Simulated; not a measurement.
The system is Cu3O2.

```
CELL_PARAMETERS angstrom
-2.02298 2.02298 3.67362
2.02298 -2.02298 3.67362
2.02298 2.02298 -3.67362
ATOMIC_POSITIONS crystal
Cu 0.00000 0.00000 0.00000
Cu 0.75000 0.25000 0.50000
Cu 0.25000 0.75000 0.50000
O 0.50000 0.00000 0.50000
O 0.00000 0.50000 0.50000
```

The cell comes from a database or a generator and needn't be the stable form of this composition.

| Item | Value |
| --- | --- |
| Program | unnamed code |
| Task | relaxation of cell and atoms |
| Functional | revPBE |
| Potentials or basis | built-in PAW |
| Cutoff | 420 eV (not typed: the program's choice for these potentials) |
| k mesh | 9 × 9 × 9 |
| Occupations | fermi-dirac, width 0.05 eV |
| Spin | no spin polarisation |

At the start: volume 12.03 Å³/atom.

Where does the relaxation end?

It ends after 7 steps and the volume is 12.53 Å³/atom (+4.2 %); space group I4/mmm (No. 139, to 0.05 Å).

Step by step:
```
step  energy change (eV)  largest force (eV/Å)  volume (Å³)
   1              0.0000                0.0000        60.14
   2             -0.0158                0.0000        61.13
   3             -0.0209                0.0000        62.37
   4             -0.0206                0.0000        62.51
   5             -0.0289                0.0000        62.51
   6             -0.0286                0.0000        62.65
   7             -0.0290                0.0000        62.65
```

Final structure:
```
Cu O
1.0
    -2.06039    2.06039    3.68971
     2.06039   -2.06039    3.68971
     2.06039    2.06039   -3.68971
Cu O
3 2
Direct
  0.00000 0.00000 0.00000
  0.75000 0.25000 0.50000
  0.25000 0.75000 0.50000
  0.50000 0.00000 0.50000
  0.00000 0.50000 0.50000
```

Caveat: the plane-wave basis is chosen anew once the cell has moved, so the energies of steps on either side of that aren't comparable; the pressure holds a Pulay correction of +0.4 GPa for the finite cutoff; an odd number of electrons without spin polarisation forces a metal; a magnetic or distorted state may lie lower; the run has no spin polarisation; the PAW data sets come from PBE, with cores solved anew for the run's functional, which leaves a small shift of forces and pressure.

Time and hardware: the revPBE cell relaxation behind this (5 atoms in its input) took 48 s of wall time on 2 threads of Arm Neoverse V1, with a peak memory of 0.46 GiB. Launch command: `dft run input.yaml --threads 2 --pin off --max-ram 5632MiB --backend cpu --events-out ev --progress --plain --runs-dir out`. The host was shared with other jobs. The program was a development build.
